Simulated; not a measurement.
# YAgS2: one candidate structure

Aim: relax YAgS2 from this start, structure listed in a database for this formula (R3m, No. 160), and see where it ends.

Computed with an electronic-structure code (DFT PBEsol, scalar-relativistic, plane waves, PAW, unless a step's input says otherwise).

**1. The system as given**

The structure is trigonal, space group R3m (No. 160). Conventional cell: a = 3.969 Å, b = 3.969 Å, c = 20.818 Å, α = 90.00°, β = 90.00°, γ = 120.00°. Around Y (site symmetry 3m) lie 6 S at 2.68 to 2.82 Å. Ag (site symmetry 3m) has 4 S at 2.44 to 2.72 Å in its first shell of neighbours. S (site symmetry 3m) has 1 Ag at 2.44 Å and 3 Y at 2.68 Å in its first shell of neighbours. S (site symmetry 3m) has 3 Ag at 2.72 Å and 3 Y at 2.82 Å in its first shell of neighbours.

As a file:

```
Y Ag S
1.0
     1.98447    1.14573    6.93945
    -1.98447    1.14573    6.93945
     0.00000   -2.29146    6.93945
Y Ag S
1 1 2
Cartesian
  0.0000 0.0000 20.8104
  0.0000 0.0000 3.0942
  0.0000 0.0000 5.5338
  0.0000 0.0000 15.5084
```

**2. Probe: one point at the start**

The input, input.yaml:

```yaml
crystal:
  lattice:
    - [1.9844661773, 1.1457320816, 6.9394505654]
    - [-1.9844661773, 1.1457320816, 6.9394505654]
    - [0.0, -2.2914641633, 6.9394505654]
  atoms:
    - { symbol: "Y", position: [0.99961785, 0.99961785, 0.99961785] }
    - { symbol: Ag, position: [0.14862881, 0.14862881, 0.14862881] }
    - { symbol: S, position: [0.26581215, 0.26581215, 0.26581215] }
    - { symbol: S, position: [0.74494019, 0.74494019, 0.74494019] }
basis:
  ecutwfc: 420
kpoints:
  mp_grid: { grid: [6, 6, 6] }
hamiltonian:
  xc: pbesol
scf:
  occupations: { method: gaussian, width: 0.1 }
  lower_state_search: "off"
output:
  forces: true
  stress: true
  eigenvalues: true
```

Run with:

```console
$ dft run input.yaml --threads 1 --pin off --max-ram 2560MiB --backend cpu --events-out ev --progress --plain --runs-dir out
```

Log, shortened:

```text
[...]
SCF converged after 7 iterations
Free energy (F): -13092.390083 eV
[...]
E sigma→0 (E₀):  -13092.390083 eV
Fermi energy:    8.357047 eV
[...]
--- Forces (eV/Å), atoms counted from 1 ---
  atom   1  Y      0.00000000    -0.00000000     0.04118809
  atom   2  Ag     0.00000000     0.00000000    -0.09298845
  atom   3  S      0.00000000     0.00000000    -0.04381024
  atom   4  S      0.00000000    -0.00000000     0.09555491
[...]
--- Stress (GPa, compression-positive) ---
       -2.213519       0.000000       0.000000
        0.000000      -2.213519       0.000000
        0.000000       0.000000      -3.114657
  P = ⅓ Tr σ = -2.5139 GPa (-25.139 kbar)
--- Band table (eV; the first three rows and the last of 32) ---
  k-point 0: bands = ["-82.7809", "-46.3991", "-46.2719", "-46.2719", "-34.1710", "-14.2920", "-14.1394", "-14.1394", "-4.7324", "-3.8340", "3.0529", "3.8572", "4.0385", "4.0385", "4.6127", "4.6127", "5.6065", "5.6065", "7.0725", "7.5699", "7.5699", "9.6574", "10.5073", "10.5073", "10.5657"]
[...]
```

Run time: 6.2 s. Hardware: 1 thread of Arm Neoverse V1, shared host; peak memory 0.35 GiB.

From the probe: pressure -2.5 GPa, largest force 0.10 eV/Å, gap on this mesh 1.58 eV. The gap decides the next run's mesh: 12×12×12 points and a smearing of 0.02 eV.

**3. The relaxation**

Changes to input.yaml since step 2:

```diff
@@ -13,3 +13,3 @@
 kpoints:
-  mp_grid: { grid: [6, 6, 6] }
+  mp_grid: { grid: [12, 12, 12] }
 hamiltonian:
@@ -17,4 +17,3 @@
 scf:
-  occupations: { method: gaussian, width: 0.1 }
-  lower_state_search: "off"
+  occupations: { method: gaussian, width: 0.02 }
 output:
@@ -23 +22,6 @@
   eigenvalues: true
+relax:
+  adjacent_minimum: "off"
+  f_tol: 0.01
+  max_steps: 80
+  cell: { stress_tol: 0.05 }
```

Run with:

```console
$ dft run input.yaml --threads 1 --pin off --max-ram 2560MiB --backend cpu --events-out ev --progress --plain --runs-dir out
```

Log:

```text
Warning: RAYON_NUM_THREADS=1 ignored (pool sized by the plan → 1); use --threads N
basis.fft_grid_basis auto: the FFT boxes are laid along the combinations [[1, 0, -1], [0, 1, -1], [0, 0, 1]] of the cell's own vectors, 3.969, 3.969 and 7.308 Å long. The dense box has 27×27×50 points. Along the cell's own vectors, as sized, it would have 50×50×50, 3.43 times as many. Of the 6 symmetry operations that the crystal satisfies within crystal.symmetry.tolerance (time reversal apart; of a slab, those that keep its plane) the dense box along the cell's own vectors carries 6, and the one as laid loses 4 of those. basis.fft_grid_basis: typed keeps the cell's own vectors: state it where this run's energies or levels are differenced outside the engine with another run's, or held beside a run that keeps those vectors.
Engine: dft, aarch64-unknown-linux-gnu
Pseudopotentials: kind: paw
Pseudopotential: Y, paw, valence charge 11, recommended cutoff 420 eV (normal), Y.paw
Pseudopotential: Ag, paw, valence charge 19, recommended cutoff 420 eV (normal), Ag.paw
Pseudopotential: S, paw, valence charge 6, recommended cutoff 420 eV (normal), S.paw
Functional definition: PBEsol
  exchange = pbesol_x
  correlation = pbesol_c
Crystal: 4 atoms, lattice volume = 94.668 Å³
Basis set: ecut = 420 eV, 1853 PW (Γ), FFT grids on a1−a3, a2−a3, a3, exchange–correlation on 54×54×100 points (8 copies of the dense FFT grid, shifted against one another)
Bands: 26, of which v1, the nominal top of the filled ones, is band 21 counted from 1 (20 counted from 0)
Symmetry: 6 space group operations
Space group: R3m (ITA 160), of the structure as read, at distance tolerance 4.6e-5 Å
k-points: 189 of 1728 (time reversal used)
Non-local potential: Y, projectors of the file, l = 0: 3, l = 1: 2, l = 2: 2, l = 3: 1
Non-local potential: Ag, projectors of the file, l = 0: 3, l = 1: 2, l = 2: 2, l = 3: 1
Non-local potential: S, projectors of the file, l = 0: 2, l = 1: 2, l = 2: 2
PAW form: soft (Blöchl's): semilocal exchange-correlation on the pseudo side does not see the compensation charge
PAW frozen core: Y, regenerated for the run's functional, and the local potential with it (the file was generated under x = pbe(κ = 0.804, μ = 0.2195149727645171), c = pbe(β = 0.06672455060314922))
PAW frozen core: Ag, regenerated for the run's functional, and the local potential with it (the file was generated under x = pbe(κ = 0.804, μ = 0.2195149727645171), c = pbe(β = 0.06672455060314922))
PAW frozen core: S, regenerated for the run's functional, and the local potential with it (the file was generated under x = pbe(κ = 0.804, μ = 0.2195149727645171), c = pbe(β = 0.06672455060314922))
PAW one-centre angular grid: Y, 590 points (default); XC on 64 Gauss nodes
PAW one-centre angular grid: Ag, 590 points (default); XC on 64 Gauss nodes
PAW one-centre angular grid: S, 110 points (default); XC on 64 Gauss nodes
Initial density: superposition of atomic densities (neutral atoms: chi_scale 0, normalization atom), corrected by the library's trained network
Initial wavefunctions: pseudopotential atomic-orbital guess
Functional: x = pbesol(κ = 0.804, μ = 0.12345679012345678), c = pbesol(β = 0.046)
SCF iter   1: F=—  HF=-13092.399309 eV  |F-HF|=—  |Δ(HF+E_count)|=         —  Δρ=4.93e-3  dr2=3.17e-2  ethr=1.77e-3  ⟨swp⟩=6.2  Hψ=20865  notcnv=0
preconditioner: auto → Resta (q_TF=auto, 2.383 Å⁻¹)  ε∞=4.7  [insulator: Δε(μ)=1.504 eV  Ē_g=11.167 eV  σ=0.020 eV  W_gap=1.00  n_scr=28 (ndim 8)  ℏωp=21.6 eV  f_vac=0.044  D(μ)=0.00/eV (n_scr^D=0)  ε∞_Penn≈4.7]
SCF iter   2: F=—  HF=-13092.392987 eV  |F-HF|=—  |Δ(HF+E_count)|=   6.32e-3  Δρ=1.74e-3  dr2=3.86e-3  ethr=7.54e-5  ⟨swp⟩=2.2  Hψ=9422  notcnv=0  defer=189
SCF iter   3: F=—  HF=-13092.392399 eV  |F-HF|=—  |Δ(HF+E_count)|=   5.88e-4  Δρ=6.93e-4  dr2=4.97e-4  ethr=9.19e-6  ⟨swp⟩=2.0  Hψ=7228  notcnv=0  defer=189
SCF iter   4: F=—  HF=-13092.392402 eV  |F-HF|=—  |Δ(HF+E_count)|=   2.41e-6  Δρ=2.47e-4  dr2=6.22e-5  ethr=1.18e-6  ⟨swp⟩=2.4  Hψ=7575  notcnv=0  defer=189
SCF iter   5: F=—  HF=-13092.392438 eV  |F-HF|=—  |Δ(HF+E_count)|=   3.61e-5  Δρ=6.35e-5  dr2=4.70e-6  ethr=1.48e-7  ⟨swp⟩=2.1  Hψ=6956  notcnv=0  defer=189
SCF iter   6: F=—  HF=-13092.392443 eV  |F-HF|=—  |Δ(HF+E_count)|=   4.89e-6  Δρ=1.58e-5  dr2=2.82e-7  ethr=1.12e-8  ⟨swp⟩=2.0  Hψ=6836  notcnv=0  defer=189
SCF iter   7: F=-13092.392443 eV  HF=-13092.392443 eV  |F-HF|=7.57e-9  |Δ(HF+E_count)|=   3.88e-7  Δρ=3.35e-6  dr2=1.70e-8  ethr=2.38e-10  ⟨swp⟩=8.0  Hψ=20330  notcnv=0
SCF 1 converged in 7 iterations: F = -13092.392443 eV  dr2 = 1.70e-8
relax step   1: F+E_penalty+E_count = -13092.39244310 eV  Δ(F+E_penalty+E_count) = +0.000e0 eV  max|allowed force component| = 9.862e-2 eV/Å  Δτ_max = 0.0000 Å  P = -2.525 GPa  Ω = 94.668 Å³  (7 SCF iters, dr2 threshold 1.00e-7 eV, accepted)
Crystal: 4 atoms, lattice volume = 88.975 Å³
Basis set: ecut = 420 eV, 1757 PW (Γ), FFT grids on a1−a3, a2−a3, a3, exchange–correlation on 54×54×100 points (8 copies of the dense FFT grid, shifted against one another)
Initial density: handed on by an earlier stage of this run
Initial wavefunctions: those handed on with the density
iter 1 solved again at ethr=3.92e-4 eV; its pass at ethr=3.10e-3 eV (dr2=1.65e-1 eV) is discarded
SCF iter   1: F=—  HF=-13092.437488 eV  |F-HF|=—  |Δ(HF+E_count)|=         —  Δρ=6.72e-3  dr2=1.67e-1  ethr=3.92e-4  ⟨swp⟩=1.0  Hψ=26470  notcnv=0
preconditioner: auto → Resta (q_TF=auto, 2.407 Å⁻¹)  ε∞=4.9  [insulator: Δε(μ)=1.404 eV  Ē_g=11.342 eV  σ=0.020 eV  W_gap=1.00  n_scr=22 (ndim 8)  ℏωp=22.3 eV  f_vac=0.028  D(μ)=0.00/eV (n_scr^D=0)  ε∞_Penn≈4.9]
SCF iter   2: F=—  HF=-13092.405342 eV  |F-HF|=—  |Δ(HF+E_count)|=   3.21e-2  Δρ=2.35e-3  dr2=1.00e-2  ethr=3.92e-4  ⟨swp⟩=2.0  Hψ=7176  notcnv=0  defer=1
SCF iter   3: F=—  HF=-13092.402852 eV  |F-HF|=—  |Δ(HF+E_count)|=   2.49e-3  Δρ=7.79e-4  dr2=1.43e-3  ethr=2.39e-5  ⟨swp⟩=2.0  Hψ=8551  notcnv=0  defer=121
SCF iter   4: F=—  HF=-13092.402557 eV  |F-HF|=—  |Δ(HF+E_count)|=   2.94e-4  Δρ=3.44e-4  dr2=1.63e-4  ethr=3.40e-6  ⟨swp⟩=2.0  Hψ=6494  notcnv=0  defer=121
SCF iter   5: F=—  HF=-13092.402562 eV  |F-HF|=—  |Δ(HF+E_count)|=   5.01e-6  Δρ=8.43e-5  dr2=9.94e-6  ethr=3.89e-7  ⟨swp⟩=2.1  Hψ=6701  notcnv=0  defer=121
SCF iter   6: F=—  HF=-13092.402567 eV  |F-HF|=—  |Δ(HF+E_count)|=   4.62e-6  Δρ=2.71e-5  dr2=7.42e-7  ethr=2.37e-8  ⟨swp⟩=2.0  Hψ=7224  notcnv=0  defer=121
SCF iter   7: F=-13092.402568 eV  HF=-13092.402568 eV  |F-HF|=3.34e-8  |Δ(HF+E_count)|=   6.55e-7  Δρ=5.68e-6  dr2=3.60e-8  ethr=9.52e-10  ⟨swp⟩=7.5  Hψ=20216  notcnv=0
SCF 2 converged in 7 iterations: F = -13092.402568 eV  dr2 = 3.60e-8
relax step   2: F+E_penalty+E_count = -13092.40256763 eV  Δ(F+E_penalty+E_count) = -1.012e-2 eV  max|allowed force component| = 4.287e-1 eV/Å  Δτ_max = 0.0315 Å  P = +2.023 GPa  Ω = 88.975 Å³  energy of the carried Pulay correction = +4.403e-4 eV  (7 SCF iters, dr2 threshold 4.00e-7 eV, accepted)
Crystal: 4 atoms, lattice volume = 90.796 Å³
Basis set: ecut = 420 eV, 1781 PW (Γ), FFT grids on a1−a3, a2−a3, a3, exchange–correlation on 54×54×100 points (8 copies of the dense FFT grid, shifted against one another)
iter 1 solved again at ethr=7.61e-5 eV; its pass at ethr=3.10e-3 eV (dr2=3.20e-2 eV) is discarded
SCF iter   1: F=—  HF=-13092.434097 eV  |F-HF|=—  |Δ(HF+E_count)|=         —  Δρ=2.66e-3  dr2=3.12e-2  ethr=7.61e-5  ⟨swp⟩=1.7  Hψ=26353  notcnv=0
preconditioner: auto → Resta (q_TF=auto, 2.399 Å⁻¹)  ε∞=4.7  [insulator: Δε(μ)=1.477 eV  Ē_g=11.412 eV  σ=0.020 eV  W_gap=1.00  n_scr=22 (ndim 8)  ℏωp=22.0 eV  f_vac=0.031  D(μ)=0.00/eV (n_scr^D=0)  ε∞_Penn≈4.7]
SCF iter   2: F=—  HF=-13092.428126 eV  |F-HF|=—  |Δ(HF+E_count)|=   5.97e-3  Δρ=1.08e-3  dr2=2.36e-3  ethr=7.42e-5  ⟨swp⟩=2.1  Hψ=6917  notcnv=0
SCF iter   3: F=—  HF=-13092.427550 eV  |F-HF|=—  |Δ(HF+E_count)|=   5.76e-4  Δρ=3.97e-4  dr2=2.72e-4  ethr=5.63e-6  ⟨swp⟩=2.0  Hψ=6888  notcnv=0
SCF iter   4: F=—  HF=-13092.427511 eV  |F-HF|=—  |Δ(HF+E_count)|=   3.97e-5  Δρ=1.71e-4  dr2=3.53e-5  ethr=6.48e-7  ⟨swp⟩=2.0  Hψ=6918  notcnv=0
SCF iter   5: F=—  HF=-13092.427510 eV  |F-HF|=—  |Δ(HF+E_count)|=   9.71e-7  Δρ=4.58e-5  dr2=2.52e-6  ethr=8.41e-8  ⟨swp⟩=2.0  Hψ=6836  notcnv=0
SCF iter   6: F=-13092.427511 eV  HF=-13092.427511 eV  |F-HF|=9.02e-8  |Δ(HF+E_count)|=   1.09e-6  Δρ=1.24e-5  dr2=1.60e-7  ethr=9.52e-10  ⟨swp⟩=5.9  Hψ=20312  notcnv=0
SCF 3 converged in 6 iterations: F = -13092.427511 eV  dr2 = 1.60e-7
relax step   3: F+E_penalty+E_count = -13092.42751080 eV  Δ(F+E_penalty+E_count) = -2.494e-2 eV  max|allowed force component| = 4.104e-2 eV/Å  Δτ_max = 0.0332 Å  P = -0.068 GPa  Ω = 90.796 Å³  energy of the carried Pulay correction = +2.966e-4 eV  (6 SCF iters, dr2 threshold 4.00e-7 eV, accepted)
[... 10 lines left out ...]
relax step   4: F+E_penalty+E_count = -13092.42662487 eV  Δ(F+E_penalty+E_count) = +8.859e-4 eV  max|allowed force component| = 1.640e-1 eV/Å  Δτ_max = 0.0119 Å  P = +0.472 GPa  Ω = 90.280 Å³  energy of the carried Pulay correction = +3.370e-4 eV  (5 SCF iters, dr2 threshold 4.00e-7 eV, rejected (line search))
[... 14 lines left out ...]
relax step   5: F+E_penalty+E_count = -13092.42849354 eV  Δ(F+E_penalty+E_count) = -9.827e-4 eV  max|allowed force component| = 1.302e-2 eV/Å  Δτ_max = 0.0055 Å  P = +0.007 GPa  Ω = 90.819 Å³  energy of the carried Pulay correction = +2.948e-4 eV  (9 SCF iters, accepted)
[... 9 lines left out ...]
relax step   6: F+E_penalty+E_count = -13092.42859070 eV  Δ(F+E_penalty+E_count) = -9.716e-5 eV  max|allowed force component| = 8.351e-4 eV/Å  Δτ_max = 0.0027 Å  P = +0.001 GPa  Ω = 90.865 Å³  energy of the carried Pulay correction = +2.912e-4 eV  (5 SCF iters, dr2 threshold 2.76e-8 eV, accepted)
Initial wavefunctions: pseudopotential atomic-orbital guess (no wavefunctions were taken with the density)
iter 1 solved again at ethr=1.55e-7 eV; its pass at ethr=3.10e-3 eV (dr2=6.49e-5 eV) is discarded
SCF iter   1: F=—  HF=-13092.428247 eV  |F-HF|=—  |Δ(HF+E_count)|=         —  Δρ=4.85e-5  dr2=3.45e-7  ethr=1.55e-7  ⟨swp⟩=3.1  Hψ=33215  notcnv=0
preconditioner: auto → Resta (q_TF=auto, 2.399 Å⁻¹)  ε∞=4.8  [insulator: Δε(μ)=1.466 eV  Ē_g=11.369 eV  σ=0.020 eV  W_gap=1.00  n_scr=22 (ndim 8)  ℏωp=22.0 eV  f_vac=0.033  D(μ)=0.00/eV (n_scr^D=0)  ε∞_Penn≈4.8]
SCF iter   2: F=—  HF=-13092.428264 eV  |F-HF|=—  |Δ(HF+E_count)|=   1.73e-5  Δρ=2.34e-5  dr2=1.17e-7  ethr=8.21e-10  ⟨swp⟩=2.0  Hψ=8883  notcnv=0
SCF iter   3: F=—  HF=-13092.428264 eV  |F-HF|=—  |Δ(HF+E_count)|=   6.74e-8  Δρ=8.81e-6  dr2=1.06e-8  ethr=2.79e-10  ⟨swp⟩=2.0  Hψ=6543  notcnv=0
SCF iter   4: F=—  HF=-13092.428264 eV  |F-HF|=—  |Δ(HF+E_count)|=   1.24e-8  Δρ=6.19e-7  dr2=2.94e-10  ethr=2.53e-11  ⟨swp⟩=2.1  Hψ=8583  notcnv=0
SCF iter   5: F=-13092.428264 eV  HF=-13092.428264 eV  |F-HF|=0.00e0  |Δ(HF+E_count)|=  1.38e-10  Δρ=1.46e-7  dr2=3.81e-11  ethr=1.00e-12  ⟨swp⟩=4.4  Hψ=16165  notcnv=0
SCF 7 converged in 5 iterations: F = -13092.428264 eV  dr2 = 3.81e-11
relax step   7: F+E_penalty+E_count = -13092.42826446 eV  Δ(F+E_penalty+E_count) = +3.262e-4 eV  max|allowed force component| = 8.471e-4 eV/Å  Δτ_max = 0.0000 Å  P = +0.004 GPa  Ω = 90.865 Å³  stress off target by 6.12e-3 GPa  SCF on the basis re-selected at this cell (its energy is not comparable with the rows above)  (5 SCF iters)
basis re-selected at this cell: Δ(F+E_penalty+E_count) = +3.262e-4 eV, ΔP = +0.002 GPa vs the last step (what re-selecting the basis moved, of the pressure what is left beyond the Pulay correction that the steps carried, after the strain that the cell walked since its last selection, with what the two solves' SCF thresholds leave and, on support functions, any second-order correction that the steps lacked; it is no measure of the basis error at this ecutwfc). This SCF's stress stands 6.12e-3 GPa from its target on what of the cell is left free (relax.cell.stress_tol is 5.00e-2 GPa) and its largest allowed force component is 8.47e-4 eV/Å (relax.f_tol is 1.00e-2 eV/Å): within both
SCF converged after 5 iterations
Free energy (F): -13092.428264 eV
Harris-Foulkes:  -13092.428264 eV  (|F-HF|=0.00e0)
Internal energy: -13092.428264 eV  (E = F + TS)
E sigma→0 (E₀):  -13092.428264 eV
Fermi energy:    8.927550 eV
--- Per-component energies (eV) ---
  E_band       = -484.199266
  E_kinetic    = 1048.629178
  E_local      = -4355.364292  (includes V_loc(G=0)·N_el)
  E_nonlocal   = 192.469468
  E_hartree    = 1858.405032
  E_xc         = -548.654669
  E_vxc        = -608.588976  (∫ρ·V_xc dr)
  E_paw        = -7778.001975  (= ΣΔE_a)
  E_vpaw       = -478.154747  (= ΣTr[D̂ρ^β])
  E_aug_tail   = 0.000295  (compensation charges beyond the density's cutoff)
  E_ewald      = -3510.506713
  E_core_change = 0.595410  (= ΣΔE_core)
  E_smearing   = -0.000000  (= −TS)
  E_closure    = 0.000000  (closes the sum)
  Σ components = -13092.428264   (vs F -13092.428264, Δ=0.00e0)
--- Forces (eV/Å), atoms counted from 1 ---
  atom   1  Y     -0.00000000     0.00000000    -0.00034036
  atom   2  Ag    -0.00000000     0.00000000    -0.00004024
  atom   3  S     -0.00000000    -0.00000000     0.00084774
  atom   4  S     -0.00000000     0.00000000    -0.00046448
  max |Σ_I F_I| component: 2.65e-6 eV/Å
--- Stress (GPa, compression-positive) ---
        0.006120       0.000000      -0.000000
        0.000000       0.006120       0.000000
       -0.000000       0.000000      -0.000937
  P = ⅓ Tr σ = 0.0038 GPa (0.038 kbar)
--- Band table (eV; the first three rows and the last of 189) ---
  k-point 0: bands = ["-82.3707", "-46.0011", "-45.8544", "-45.8544", "-33.5226", "-13.6786", "-13.5008", "-13.5008", "-4.3648", "-3.3907", "3.4319", "4.1641", "4.3101", "4.3101", "5.0037", "5.0037", "6.1256", "6.1256", "7.6781", "8.1945", "8.1945", "10.3858", "11.0572", "11.0572", "11.0830", "13.3864"]
  k-point 1: bands = ["-82.3707", "-46.0011", "-45.8545", "-45.8544", "-33.5214", "-13.6738", "-13.5204", "-13.5046", "-4.3125", "-3.4000", "3.4957", "4.1762", "4.2896", "4.3087", "4.9758", "5.0168", "6.0089", "6.1450", "7.6138", "8.0048", "8.1058", "10.6341", "10.9527", "11.2098", "11.2809", "13.0029"]
  k-point 2: bands = ["-82.3707", "-46.0010", "-45.8549", "-45.8545", "-33.5184", "-13.6609", "-13.5732", "-13.5152", "-4.1701", "-3.4219", "3.6540", "4.1418", "4.2980", "4.3006", "4.8986", "5.0607", "5.8209", "6.1842", "7.0674", "7.9155", "7.9785", "10.6695", "11.0126", "11.5809", "11.8012", "12.9425"]
  k-point 188: bands = ["-82.3707", "-46.0011", "-45.8544", "-45.8544", "-33.5226", "-13.6808", "-13.5008", "-13.5008", "-4.2008", "-3.5897", "3.4523", "4.2230", "4.2230", "5.0086", "5.0086", "5.0643", "5.8291", "6.5175", "6.5175", "7.7271", "7.7271", "10.9524", "11.2010", "11.2010", "13.0706", "13.4887"]
--- Relaxed structure (6 steps of the walk, 5 accepted, 1 SCFs on fresh bases) ---
  F+E_penalty+E_count = -13092.42826446 eV   max|allowed force component| = 8.471e-4 eV/Å   (the final SCF, on the basis selected at the relaxed cell)
  cell:  # Å, volume = 90.8649 Å³
    - [1.9604736547733406, 1.1318799923061662, 6.824701126842656]
    - [-1.9604736547733406, 1.1318799923061662, 6.824701126842656]
    - [4.500918956947255e-34, -2.263759984661506, 6.8247011268344995]
  atoms:
    - { symbol: Y, position: [0.9997621091713338, 0.9997621091713338, 0.9997621091713339] }
    - { symbol: Ag, position: [0.14743891765140907, 0.14743891765140907, 0.1474389176514091] }
    - { symbol: S, position: [0.2649895386872323, 0.2649895386872323, 0.26498953868723235] }
    - { symbol: S, position: [0.7468084344900249, 0.7468084344900249, 0.746808434490025] }
```

Wall time 5 min (1 thread of Arm Neoverse V1, shared host); peak memory 0.64 GiB.

Relaxation path:

```csv
step,E - E(step 1) (eV/cell),largest force component (eV/Å),pressure (GPa),volume (Å³)
1,0.0000,0.0986,-2.52,94.67
2,-0.0101,0.4287,2.02,88.98
3,-0.0351,0.0410,-0.07,90.80
4,-0.0342,0.1640,0.47,90.28
5,-0.0361,0.0130,0.01,90.82
6,-0.0361,0.0008,0.00,90.86
7,-0.0358,0.0008,0.00,90.86
```

Step 1 is the start. Step 7 repeats the geometry before it on a plane-wave basis chosen anew for that cell, so its energy need not be comparable with the rows above. Step 4 was tried and not accepted.

Lengths and angles in the start's conventional setting:

|  | before | after | change |
| --- | --- | --- | --- |
| a (Å) | 3.969 | 3.921 | -1.2 % |
| b (Å) | 3.969 | 3.921 | -1.2 % |
| c (Å) | 20.818 | 20.474 | -1.7 % |
| volume (Å³/atom) | 23.67 | 22.72 | -4.0 % |
| shortest distance (Å) | 2.440 | 2.407 | -1.3 % |
| space group (0.01 Å) | R3m | R3m | same |

The run keeps the 6 symmetry operations of the start, so it could not have lowered the symmetry.

**4. Results**

Formation energies count from the elements, computed with the same settings in runs not shown here.

| quantity | value |
| --- | --- |
| cell (conventional) | a = 3.921 Å, b = 3.921 Å, c = 20.474 Å, α = 90.00°, β = 90.00°, γ = 120.00° |
| space group | R3m (No. 160) |
| volume | 22.72 Å³/atom |
| gap on the mesh | 1.47 eV |
| formation energy from the elements | -1.331 eV/atom |

In words: The space group stayed R3m, and from the first guess the volume went from 23.67 to 22.72 Å³/atom. With -1.33 eV/atom it lies under the elements, which doesn't yet make it stable against other compounds of them.

These are semilocal Kohn-Sham gaps, which aren't the measured quantity. Such gaps usually fall short of the measured ones.
